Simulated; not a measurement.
# BGeH (singlet): correlated methods under varied settings at distance B2–H3 = 0.957 Å

What do other methods and options give for BGeH (singlet) at this geometry, and how long do they take?

The runs use an electronic-structure code, Gaussian basis; the settings change from run to run.

28 further runs of the same task are left out: 2 for a mislabelled method, 1 for a known fault of the program, 22 that didn't finish, 3 set aside as unsound or not needed.

### Step 1. The geometry

The geometry derives from a PBE0/def2-TZVP stationary point (not a proven minimum). One bond is set to the value named and the two fragments are kept rigid. No spin-orbit coupling is included. The filled d shell of Ge may be among the frozen orbitals whatever the setting's name suggests; the logs give the count.

3 atoms, charge 0, spin multiplicity 1.

Atoms are counted from 1 here; the program's logs count them from 0.

Bond lengths: Ge1–B2 1.963 Å, B2–H3 0.957 Å. Angles: Ge1–B2–H3 180.0°.

Geometry (Å):

```csv
atom,x (Å),y (Å),z (Å)
Ge1,0.0000,0.0000,1.6275
B2,0.0000,0.0000,-0.3353
H3,0.0000,0.0000,-1.2923
```

### Step 2. BCCD on UHF/def2-SVP

Contents of in.yaml:

```yaml
crystal:
  periodic: [false, false, false]
  atoms:
    - {symbol: Ge, position_ang: [0.000000, 0.000000, 1.627540]}
    - {symbol: B, position_ang: [0.000000, 0.000000, -0.335270]}
    - {symbol: H, position_ang: [0.000000, 0.000000, -1.292270]}
basis:
  gaussian: {orbitals: def2-SVP}
magnetization: {spin_polarized: true, initial_magnetization: 0}
correlation: {method: bccd, electrons: outside_noble_gas, diis_vectors: 12}
```

Command:

```console
$ dft run in.yaml --threads 1 --pin off --events-out ev --progress --plain --max-ram 2393MiB
```

What it wrote (excerpt; [...] marks lines left out):

```text
Functional definition: HF
  name "HF"
  cite "Fock, Z. Phys. 61, 126 (1930) doi:10.1007/BF01340294"
  parent pbe
[...]
513 factors; integrals over basis functions are off by at most 6.5e-4 eV
[...]
mean field -57149.60437640 eV, -2100.2092234395 hartree, gradient 2.1e-6 eV, S^2 1.009056; 21 other end points of the search recorded, 0 dependent functions left out
determinant -57149.60437640 eV, -2100.2092234395 hartree, with singles and doubles -57153.85589165 eV, -2100.3654637432 hartree
determinant -57148.86857209 eV, -2100.1821831299 hartree, with singles and doubles -57153.37531012 eV, -2100.3478026978 hartree
determinant -57148.75614628 eV, -2100.1780515576 hartree, with singles and doubles -57153.40422308 eV, -2100.3488652293 hartree
determinant -57147.61648178 eV, -2100.1361696596 hartree, with singles and doubles -57151.96939410 eV, -2100.2961362368 hartree
determinant -57147.58976558 eV, -2100.1351878574 hartree, with singles and doubles -57151.97322688 eV, -2100.2962770892 hartree
determinant -57147.39670202 eV, -2100.1280929024 hartree, with singles and doubles -57152.00255538 eV, -2100.2973548914 hartree
determinant -57149.60437640 eV, -2100.2092234395 hartree, with singles and doubles -57153.86178443 eV, -2100.3656802988 hartree
determinant -57148.86857209 eV, -2100.1821831299 hartree, with singles and doubles -57153.38223690 eV, -2100.3480572521 hartree
determinant -57148.75614628 eV, -2100.1780515576 hartree, with singles and doubles -57153.40660200 eV, -2100.3489526529 hartree
15 core orbitals not correlated: weight in the atoms' cores, before any rotation towards them, 1.000 or more for the frozen orbitals, at most 0.000 for the correlated occupied ones
reference -57149.60437640 eV, -2100.2092234395 hartree; 4, 4 occupied and 32, 32 virtual orbitals, 513 factors
second order -3.41648532 eV of doubles, -0.00000000 eV of singles
cycle   1  -4.25263770 eV  change    4.8e-3 eV  update   7.5e-3
[...]
cycle   9  -4.25142172 eV  change   -1.2e-6 eV  update   5.3e-6
WARN: the results are in doubt because among natural orbitals full CI differs from the method by +0.418 eV
Total energy: -57153.85579812 eV, -2100.3654603059 hartree
In doubt: among natural orbitals full CI differs from the method by +0.418 eV
```

Wall time 10 s (1 thread of Arm Neoverse V2, shared host).

From the report: ⟨S²⟩ of the determinant 1.009 (pure singlet: 0.00); correlation -4.2514 eV; largest double amplitude 0.14. The determinant is far from a pure spin state, so its energy mixes those of several spin states (harmless only where they are near-degenerate, as at dissociation). Mind the lines of doubt at the end of the log.

### Step 3. CCSD(T) on RHF/x2c-TZVPPall

Contents of in.yaml:

```yaml
crystal:
  periodic: [false, false, false]
  atoms:
    - {symbol: Ge, position_ang: [0.000000, 0.000000, 1.627540]}
    - {symbol: B, position_ang: [0.000000, 0.000000, -0.335270]}
    - {symbol: H, position_ang: [0.000000, 0.000000, -1.292270]}
basis:
  gaussian: {orbitals: x2c-TZVPPall}
magnetization: {spin_polarized: false}
correlation: {method: ccsd_t, electrons: outside_noble_gas}
```

Same command.

What it wrote (excerpt; [...] marks lines left out):

```text
Functional definition: HF
  name "HF"
  cite "Fock, Z. Phys. 61, 126 (1930) doi:10.1007/BF01340294"
  parent pbe
[...]
586 factors; integrals over basis functions are off by at most 1.3e-3 eV
[...]
mean field -57748.53133415 eV, -2122.2193831695 hartree, gradient 1.0e-6 eV, S^2 0.000000; 3 other end points of the search recorded, 0 dependent functions left out; unrestricted orbitals would lower it
15 core orbitals not correlated: weight in the atoms' cores, before any rotation towards them, 1.000 or more for the frozen orbitals, at most 0.000 for the correlated occupied ones
reference -57748.53133415 eV, -2122.2193831695 hartree; 4, 4 occupied and 74, 74 virtual orbitals, 586 factors
second order -4.53180878 eV of doubles, -0.00000000 eV of singles
cycle   1  -5.07193674 eV  change   -5.4e-1 eV  update   7.8e-2
[...]
cycle  14  -5.38100059 eV  change    1.6e-6 eV  update   1.5e-6
perturbative correction -0.26367022 eV, -0.0096897017 hartree
Total energy: -57754.17600496 eV, -2122.4268209957 hartree
Relativity: scalar
```

Run time: 2.9 s. Hardware: 1 thread of Arm Neoverse V2, shared host.

From the report: correlation -5.6447 eV; T1 0.019; largest double amplitude 0.15.

### Step 4. CCSD on UHF/def2-SVPD

Contents of in.yaml:

```yaml
crystal:
  periodic: [false, false, false]
  atoms:
    - {symbol: Ge, position_ang: [0.000000, 0.000000, 1.627540]}
    - {symbol: B, position_ang: [0.000000, 0.000000, -0.335270]}
    - {symbol: H, position_ang: [0.000000, 0.000000, -1.292270]}
basis:
  gaussian: {orbitals: def2-SVPD}
magnetization: {spin_polarized: true, initial_magnetization: 0}
correlation: {method: ccsd, electrons: outside_noble_gas}
scf: {lower_state_search: off}
```

Launched as before.

What it wrote (excerpt; [...] marks lines left out):

```text
Functional definition: HF
  name "HF"
  cite "Fock, Z. Phys. 61, 126 (1930) doi:10.1007/BF01340294"
  parent pbe
[...]
649 factors; integrals over basis functions are off by at most 5.6e-4 eV
[...]
mean field -57148.80027855 eV, -2100.1796733885 hartree, gradient 3.2e-6 eV, S^2 0.000000; 0 other end points of the search recorded, 0 dependent functions left out
15 core orbitals not correlated: weight in the atoms' cores, before any rotation towards them, 1.000 or more for the frozen orbitals, at most 0.000 for the correlated occupied ones
reference -57148.80027855 eV, -2100.1796733885 hartree; 4, 4 occupied and 47, 47 virtual orbitals, 649 factors
second order -3.85621629 eV of doubles, -0.00000000 eV of singles
cycle   1  -4.45895561 eV  change   -6.0e-1 eV  update   8.0e-2
[...]
cycle  14  -4.78827833 eV  change    5.0e-6 eV  update   1.8e-6
Total energy: -57153.58855688 eV, -2100.3556393716 hartree
Checks for a lower state left out: stability, starts, cluster_reference, orbital_swaps, neighbouring_geometries, increment
```

Wall time 1.3 s (1 thread of Arm Neoverse V2, shared host).

From the report: ⟨S²⟩ of the determinant 0.000 (pure singlet: 0.00); correlation -4.7883 eV; T1 0.018; largest double amplitude 0.15.

### Step 5. CCSD(T) on RHF/6-31G

Contents of in.yaml:

```yaml
crystal:
  periodic: [false, false, false]
  atoms:
    - {symbol: Ge, position_ang: [0.000000, 0.000000, 1.627540]}
    - {symbol: B, position_ang: [0.000000, 0.000000, -0.335270]}
    - {symbol: H, position_ang: [0.000000, 0.000000, -1.292270]}
basis:
  gaussian: {orbitals: 6-31G}
magnetization: {spin_polarized: false}
correlation: {method: ccsd_t, electrons: valence, diis_vectors: 2}
```

The command is unchanged.

What it wrote (excerpt; [...] marks lines left out):

```text
Functional definition: HF
  name "HF"
  cite "Fock, Z. Phys. 61, 126 (1930) doi:10.1007/BF01340294"
  parent pbe
[...]
408 factors; integrals over basis functions are off by at most 3.5e-4 eV
[...]
mean field -57147.14240490 eV, -2100.1187476556 hartree, gradient 8.4e-7 eV, S^2 0.000000; 3 other end points of the search recorded, 0 dependent functions left out; unrestricted orbitals would lower it
[...]
10 core orbitals not correlated: weight in the atoms' cores, before any rotation towards them, 1.000 or more for the frozen orbitals, at most 0.000 for the correlated occupied ones
reference -57147.14240490 eV, -2100.1187476556 hartree; 9, 9 occupied and 21, 21 virtual orbitals, 408 factors
second order -6.59834325 eV of doubles, -0.00000000 eV of singles
cycle   1  -6.57664833 eV  change    2.2e-2 eV  update   8.0e-2
[...]
cycle  21  -6.92360554 eV  change    4.8e-6 eV  update   1.8e-5
perturbative correction -0.13485001 eV, -0.0049556465 hartree
Total energy: -57154.20086045 eV, -2100.3781411126 hartree
```

It took 0.84 s on 1 thread of Arm Neoverse V2, shared host.

From the report: correlation -7.0585 eV; T1 0.012; largest double amplitude 0.20.

### Step 6. CCSD/def2-SVP

Changes to in.yaml since step 5:

```diff
@@ -7,4 +7,6 @@
 basis:
-  gaussian: {orbitals: 6-31G}
+  gaussian: {orbitals: def2-SVP, fitting: {mean_field: def2-universal-jkfit}}
 magnetization: {spin_polarized: false}
-correlation: {method: ccsd_t, electrons: valence, diis_vectors: 2}
+hamiltonian: {xc: {name: B3LYP}}
+correlation: {method: ccsd, electrons: all, diis_vectors: 2}
+scf: {lower_state_search: full}
```

The command is unchanged.

What it wrote (excerpt; [...] marks lines left out):

```text
Functional definition: B3LYP
  name "B3LYP"
  cite "Stephens, Devlin, Chabalowski & Frisch, J. Phys. Chem. 98, 11623 (1994) doi:10.1021/j100096a001"
  cite "Becke, Phys. Rev. A 38, 3098 (1988) doi:10.1103/PhysRevA.38.3098"
  cite "Lee, Yang & Parr, Phys. Rev. B 37, 785 (1988) doi:10.1103/PhysRevB.37.785"
  cite "Vosko, Wilk & Nusair, Can. J. Phys. 58, 1200 (1980) doi:10.1139/p80-159"
[...]
359 factors; integrals over basis functions are off by at most 1.3e-1 eV
[...]
mean field -57199.50659361 eV, -2102.0430960970 hartree, gradient 1.1e-6 eV, S^2 0.000000; 2 other end points of the search recorded, 0 dependent functions left out; unrestricted orbitals would lower it
[...]
unrestricted determinant -57149.60284986 eV, -2100.2091673403 hartree, S^2 1.0091
reference -57148.34930460 eV, -2100.1631004015 hartree; 19, 19 occupied and 32, 32 virtual orbitals, 359 factors
second order -8.90016763 eV of doubles, -0.36541153 eV of singles
cycle   1  -8.71975864 eV  change    5.2e-1 eV  update   9.5e-2
[...]
cycle  18  -9.23918179 eV  change   -1.8e-5 eV  update   2.2e-5
Total energy: -57157.58848639 eV, -2100.5026340697 hartree
```

Wall time 2.3 s (1 thread of Arm Neoverse V2, shared host).

From the report: correlation -9.2392 eV; T1 0.008; largest double amplitude 0.17. The orbitals are Kohn-Sham ones, so correlation energy and T1 don't compare with those on Hartree-Fock orbitals.

### Step 7. CCSDT(Q)/B on RHF/STO-3G

Contents of in.yaml:

```yaml
crystal:
  periodic: [false, false, false]
  atoms:
    - {symbol: Ge, position_ang: [0.000000, 0.000000, 1.627540]}
    - {symbol: B, position_ang: [0.000000, 0.000000, -0.335270]}
    - {symbol: H, position_ang: [0.000000, 0.000000, -1.292270]}
basis:
  gaussian: {orbitals: STO-3G}
magnetization: {spin_polarized: false}
correlation: {method: ccsdt_q_b, electrons: outside_noble_gas}
output: {forces: true}
```

Same command.

What it wrote (excerpt; [...] marks lines left out):

```text
Functional definition: HF
  name "HF"
  cite "Fock, Z. Phys. 61, 126 (1930) doi:10.1007/BF01340294"
  parent pbe
[...]
307 factors; integrals over basis functions are off by at most 3.3e-8 eV
[...]
mean field -56503.28251480 eV, -2076.4573331184 hartree, gradient 4.7e-6 eV, S^2 0.000000; 2 other end points of the search recorded, 0 dependent functions left out; unrestricted orbitals would lower it
[...]
unrestricted determinant -56504.31707022 eV, -2076.4953523288 hartree, S^2 1.0098
15 core orbitals not correlated, not the lowest: weight in the atoms' cores, before any rotation towards them, 0.800 or more for the frozen orbitals, at most 0.341 for the correlated occupied ones
reference -56503.28251480 eV, -2076.4573331184 hartree; 4, 4 occupied and 5, 5 virtual orbitals, 307 factors
second order -2.13809980 eV of doubles, -0.00000000 eV of singles
cycle   1  -2.59809981 eV  change   -4.6e-1 eV  update   8.5e-2
[...]
cycle  24  -2.98625468 eV  change    1.7e-8 eV  update   8.4e-8
perturbative correction -0.03759075 eV, -0.0013814346 hartree
[...]
Total energy: -56506.30636023 eV, -2076.5684573882 hartree
Atom 0 at     0.000000     0.000000     1.627540 Å, force     0.000000    -0.000000    -2.777229 eV/Å
Atom 1 at     0.000000     0.000000    -0.335270 Å, force     0.000000    -0.000000    14.609457 eV/Å
Atom 2 at     0.000000     0.000000    -1.292270 Å, force    -0.000000     0.000000   -11.832228 eV/Å
Dipole moment:    -0.000000     0.000000    -0.046707 e Å
```

Run time: 1.9 s. Hardware: 1 thread of Arm Neoverse V2, shared host.

From the report: correlation -3.0238 eV; T1 0.010; largest double amplitude 0.48.

### Step 8. CCSD on RHF/def2-mTZVP

Changes to in.yaml since step 7:

```diff
@@ -7,5 +7,5 @@
 basis:
-  gaussian: {orbitals: STO-3G}
+  gaussian: {orbitals: def2-mTZVP}
 magnetization: {spin_polarized: false}
-correlation: {method: ccsdt_q_b, electrons: outside_noble_gas}
-output: {forces: true}
+correlation: {method: ccsd, electrons: outside_noble_gas, diis_vectors: 12}
+scf: {lower_state_search: full}
```

Launched as before.

What it wrote (excerpt; [...] marks lines left out):

```text
Functional definition: HF
  name "HF"
  cite "Fock, Z. Phys. 61, 126 (1930) doi:10.1007/BF01340294"
  parent pbe
[...]
548 factors; integrals over basis functions are off by at most 9.0e-4 eV
[...]
mean field -57156.69098365 eV, -2100.4696514524 hartree, gradient 2.1e-6 eV, S^2 0.000000; 2 other end points of the search recorded, 0 dependent functions left out; unrestricted orbitals would lower it
15 core orbitals not correlated: weight in the atoms' cores, before any rotation towards them, 1.000 or more for the frozen orbitals, at most 0.000 for the correlated occupied ones
reference -57156.69098365 eV, -2100.4696514524 hartree; 4, 4 occupied and 39, 39 virtual orbitals, 548 factors
second order -3.60284367 eV of doubles, -0.00000000 eV of singles
cycle   1  -4.13027471 eV  change   -5.3e-1 eV  update   8.0e-2
[...]
cycle  13  -4.44884749 eV  change   -8.4e-7 eV  update   3.5e-6
Total energy: -57161.13983114 eV, -2100.6331435821 hartree
```

It took 1.3 s on 1 thread of Arm Neoverse V2, shared host.

From the report: correlation -4.4488 eV; T1 0.019; largest double amplitude 0.17.

### Step 9. NEVPT2(6,3)/6-31G

Contents of in.yaml:

```yaml
crystal:
  periodic: [false, false, false]
  atoms:
    - {symbol: Ge, position_ang: [0.000000, 0.000000, 1.627540]}
    - {symbol: B, position_ang: [0.000000, 0.000000, -0.335270]}
    - {symbol: H, position_ang: [0.000000, 0.000000, -1.292270]}
basis:
  gaussian: {orbitals: 6-31G}
correlation: {method: sc_nevpt2, electrons: all, active_space: {window: {electrons: 6, orbitals: 3}}}
scf: {lower_state_search: full}
```

The command is unchanged.

What it wrote (excerpt; [...] marks lines left out):

```text
Functional definition: HF
  name "HF"
  cite "Fock, Z. Phys. 61, 126 (1930) doi:10.1007/BF01340294"
  parent pbe
[...]
408 factors; integrals over basis functions are off by at most 3.5e-4 eV
[...]
mean field -57147.14240490 eV, -2100.1187476556 hartree, gradient 8.4e-7 eV, S^2 0.000000; 3 other end points of the search recorded, 0 dependent functions left out; unrestricted orbitals would lower it
reference -57147.14240490 eV, -2100.1187476556 hartree; 19, 19 occupied and 21, 21 virtual orbitals, 408 factors
state -57147.14240490 eV, -2100.1187476556 hartree
state -57147.14240490 eV, -2100.1187476556 hartree; corrected -57154.88280625 eV, -2100.4032021585 hartree
WARN: 3 active orbitals are nearly empty or full. The corrections depend on them more than the energy does, and are more stable in an active space without them
Total energy: -57154.88280625 eV, -2100.4032021585 hartree
```

Run time: 1.1 s. Hardware: 1 thread of Arm Neoverse V2, shared host.

From the report: 1 determinant; active occupations 2.00, 2.00, 2.00. The report marks this result as in doubt.

### Step 10. CCSD/cc-pVTZ

Contents of in.yaml:

```yaml
crystal:
  periodic: [false, false, false]
  atoms:
    - {symbol: Ge, position_ang: [0.000000, 0.000000, 1.627540]}
    - {symbol: B, position_ang: [0.000000, 0.000000, -0.335270]}
    - {symbol: H, position_ang: [0.000000, 0.000000, -1.292270]}
basis:
  gaussian: {orbitals: cc-pVTZ}
magnetization: {spin_polarized: false}
hamiltonian: {xc: {name: B3LYP}}
correlation: {method: ccsd, electrons: outside_noble_gas}
```

The command is unchanged.

What it wrote (excerpt; [...] marks lines left out):

```text
Functional definition: B3LYP
  name "B3LYP"
  cite "Stephens, Devlin, Chabalowski & Frisch, J. Phys. Chem. 98, 11623 (1994) doi:10.1021/j100096a001"
  cite "Becke, Phys. Rev. A 38, 3098 (1988) doi:10.1103/PhysRevA.38.3098"
  cite "Lee, Yang & Parr, Phys. Rev. B 37, 785 (1988) doi:10.1103/PhysRevB.37.785"
  cite "Vosko, Wilk & Nusair, Can. J. Phys. 58, 1200 (1980) doi:10.1139/p80-159"
[...]
535 factors; integrals over basis functions are off by at most 1.6e-3 eV
[...]
mean field -57208.64020542 eV, -2102.3787501401 hartree, gradient 5.9e-6 eV, S^2 0.000000; 3 other end points of the search recorded, 0 dependent functions left out; unrestricted orbitals would lower it
unrestricted determinant -57158.79775405 eV, -2100.5470738368 hartree, S^2 1.0161
15 core orbitals not correlated: weight in the atoms' cores, before any rotation towards them, 0.999 or more for the frozen orbitals, at most 0.000 for the correlated occupied ones
reference -57157.37431807 eV, -2100.4947635292 hartree; 4, 4 occupied and 68, 68 virtual orbitals, 535 factors
second order -4.77416847 eV of doubles, -0.22719659 eV of singles
cycle   1  -5.37338401 eV  change   -3.8e-1 eV  update   7.6e-2
[...]
cycle  13  -5.66360839 eV  change    5.9e-6 eV  update   3.8e-6
Total energy: -57163.03792646 eV, -2100.7028972987 hartree
```

Run time: 4.3 s. Hardware: 1 thread of Arm Neoverse V2, shared host.

From the report: correlation -5.6636 eV; T1 0.015; largest double amplitude 0.15. The orbitals are Kohn-Sham ones, so correlation energy and T1 don't compare with those on Hartree-Fock orbitals.

### Step 11. All runs side by side

 † marks a result that the program doubts.

```csv
level,correlated,functions,energy (eV),time
BCCD on UHF/def2-SVP †,outside noble gas,51,-57153.8558,10 s
CCSD(T) on RHF/x2c-TZVPPall,outside noble gas,93,-57754.1760,2.9 s
CCSD on UHF/def2-SVPD,outside noble gas,66,-57153.5886,1.3 s
CCSD(T) on RHF/6-31G,valence,40,-57154.2009,0.84 s
CCSD/def2-SVP (on B3LYP orbitals),all,51,-57157.5885,2.3 s
CCSDT(Q)/B on RHF/STO-3G,outside noble gas,24,-56506.3064,1.9 s
CCSD on RHF/def2-mTZVP,outside noble gas,58,-57161.1398,1.3 s
"NEVPT2(6,3)/6-31G †",all,40,-57154.8828,1.1 s
CCSD/cc-pVTZ (on B3LYP orbitals),outside noble gas,87,-57163.0379,4.3 s
```

### Step 12. Results

| quantity | value |
| --- | --- |
| runs | 9 |
| quickest | CCSD(T) on RHF/6-31G, 0.84 s |
| slowest | BCCD on UHF/def2-SVP †, 10 s |

What this shows: Total energies in different bases, with other cores or another treatment of relativity can't be set against each other. BCCD on UHF/def2-SVP † took 12 times as long as CCSD(T) on RHF/6-31G; the jobs differ in more than the method.
